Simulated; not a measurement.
# Molecular dynamics of Mg₂B₄H₁₅, charge -1

Input file:

```yaml
crystal:
  lattice:
    - [-2.181282, -3.778091, 0.0]
    - [6.543846, -3.778091, 0.0]
    - [0.0, 0.0, 5.473201]
  atoms:
    - { symbol: Mg, position: [0.5, 0.5, 0.0] }
    - { symbol: B, position: [0.0, 0.6666667, 0.795633] }
    - { symbol: B, position: [0.0, 0.3333333, 0.204367] }
    - { symbol: H, position: [0.2290595, 0.5903135, 0.708765] }
    - { symbol: H, position: [0.7709405, 0.5903135, 0.708765] }
    - { symbol: H, position: [0.0, 0.819373, 0.708765] }
    - { symbol: H, position: [0.7709405, 0.4096865, 0.291235] }
    - { symbol: H, position: [0.2290595, 0.4096865, 0.291235] }
    - { symbol: H, position: [0.0, 0.180627, 0.291235] }
    - { symbol: H, position: [0.0, 0.6666667, 0.022965] }
    - { symbol: H, position: [0.0, 0.3333333, 0.977035] }
    - { symbol: Mg, position: [0.0, 0.0, 0.0] }
    - { symbol: B, position: [0.5, 0.1666667, 0.795633] }
    - { symbol: B, position: [0.5, 0.8333333, 0.204367] }
    - { symbol: H, position: [0.7290595, 0.0903135, 0.708765] }
    - { symbol: H, position: [0.2709405, 0.0903135, 0.708765] }
    - { symbol: H, position: [0.5, 0.319373, 0.708765] }
    - { symbol: H, position: [0.2709405, 0.9096865, 0.291235] }
    - { symbol: H, position: [0.7290595, 0.9096865, 0.291235] }
    - { symbol: H, position: [0.5, 0.680627, 0.291235] }
    - { symbol: H, position: [0.5, 0.8333333, 0.977035] }
total_charge: -1
basis:
  ecutwfc: 420.0
kpoints:
  mp_grid: { grid: [3, 2, 2] }
hamiltonian:
  xc: pbe
  dispersion: d3bj
scf:
  occupations: { method: fermi_dirac, width: 0.05 }
  lower_state_search: "off"
md:
  timestep: 0.75
  n_steps: 160
  ensemble: nvt_nose_hoover
  temperature: 900.0
  initial_velocities: maxwell_boltzmann
  seed: 540123
  nose_hoover: { tau: 200.0, chain_length: 5 }
```

Run as:

```bash
$ dft run input.yaml --threads 1 --pin off --max-ram 3072MiB --backend cpu --events-out ev --progress --plain --runs-dir out
```

It starts from an unrelaxed structure (largest force component 1.08 eV/Å).

Output, in part (step lines):

```
md step     0: t =     0.00 fs  T =   900.0 K  F+E_penalty+E_count = -4710.15411265 eV  E_kin = 2.326680 eV  conserved = -4707.82743266 eV  (9 SCF iters)
[... lines left out ...]
```

The steps, from the saved trajectory:

| time (fs) | T (K) | potential energy less start (eV) | conserved less start (meV/atom) |
| --- | --- | --- | --- |
| 0.0 | 900 | 0.000 | 0.00 |
| 3.8 | 665 | 0.618 | 0.57 |
| 7.5 | 653 | 0.643 | 0.27 |
| 11.2 | 596 | 0.793 | 0.35 |
| 15.0 | 668 | 0.606 | 0.14 |
| 18.8 | 541 | 0.941 | 0.49 |
| 22.5 | 559 | 0.894 | 0.35 |
| 26.2 | 671 | 0.603 | 0.23 |
| 30.0 | 670 | 0.612 | 0.43 |
| 33.8 | 666 | 0.626 | 0.36 |
| 37.5 | 604 | 0.789 | 0.34 |
| 41.2 | 626 | 0.733 | 0.34 |
| 45.0 | 648 | 0.682 | 0.38 |
| 48.8 | 668 | 0.633 | 0.34 |
| 52.5 | 646 | 0.696 | 0.35 |
| 56.2 | 622 | 0.764 | 0.34 |
| 60.0 | 540 | 0.984 | 0.51 |
| 63.8 | 558 | 0.938 | 0.31 |
| 67.5 | 526 | 1.028 | 0.40 |
| 71.2 | 530 | 1.019 | 0.23 |
| 75.0 | 445 | 1.248 | 0.39 |
| 78.8 | 519 | 1.064 | 0.43 |
| 82.5 | 665 | 0.691 | 0.31 |
| 86.2 | 656 | 0.722 | 0.31 |
| 90.0 | 581 | 0.927 | 0.37 |
| 93.8 | 653 | 0.751 | 0.39 |
| 97.5 | 776 | 0.440 | 0.26 |
| 101.2 | 652 | 0.777 | 0.49 |
| 105.0 | 651 | 0.786 | 0.29 |
| 108.8 | 593 | 0.953 | 0.48 |
| 112.5 | 694 | 0.698 | 0.25 |
| 116.2 | 659 | 0.805 | 0.43 |
| 120.0 | 712 | 0.678 | 0.31 |

All steps were run. The conserved energy stayed within 0.57 meV per atom of its start (net change 0.31 meV per atom), so the integration is sound. The mean temperature of the second half is 32 % below the set value. A run of 0.12 ps of so small a system gives no equilibrium averages. Limits of this set-up: coarse k mesh, charged cell in a uniform background, uncorrected.

Mean squared displacements from the first frame to the last, about the centre of mass: Mg 0.48 Å², B 0.27 Å², H 0.65 Å².

Last frame:

```xyz
21
Lattice="-2.1813 -3.7781 0.0000 6.5438 -3.7781 0.0000 0.0000 0.0000 5.4732" Properties=species:S:1:pos:R:3
Mg 1.664 -3.159 0.036
B 4.446 -2.330 4.654
B 2.550 -1.110 1.305
H 3.290 -2.618 4.549
H 2.285 -4.945 4.595
H 5.044 -2.703 3.657
H 1.214 -4.052 1.716
H 2.838 -2.266 1.649
H 1.478 -0.666 1.665
H 4.727 -2.918 0.228
H 2.652 -1.176 5.598
Mg -0.099 -0.524 -0.169
B -0.018 -2.495 4.036
B 4.992 -5.529 1.160
H -0.930 -3.449 4.043
H -0.595 -1.480 3.996
H 0.623 -2.718 3.056
H 6.192 -5.287 1.601
H 5.147 -6.554 0.570
H 4.153 -5.563 2.010
H 4.603 -4.877 5.674
```

Run time: 7.6 min on 1 thread of Arm Neoverse V1 (shared host), peak memory 0.39 GiB.
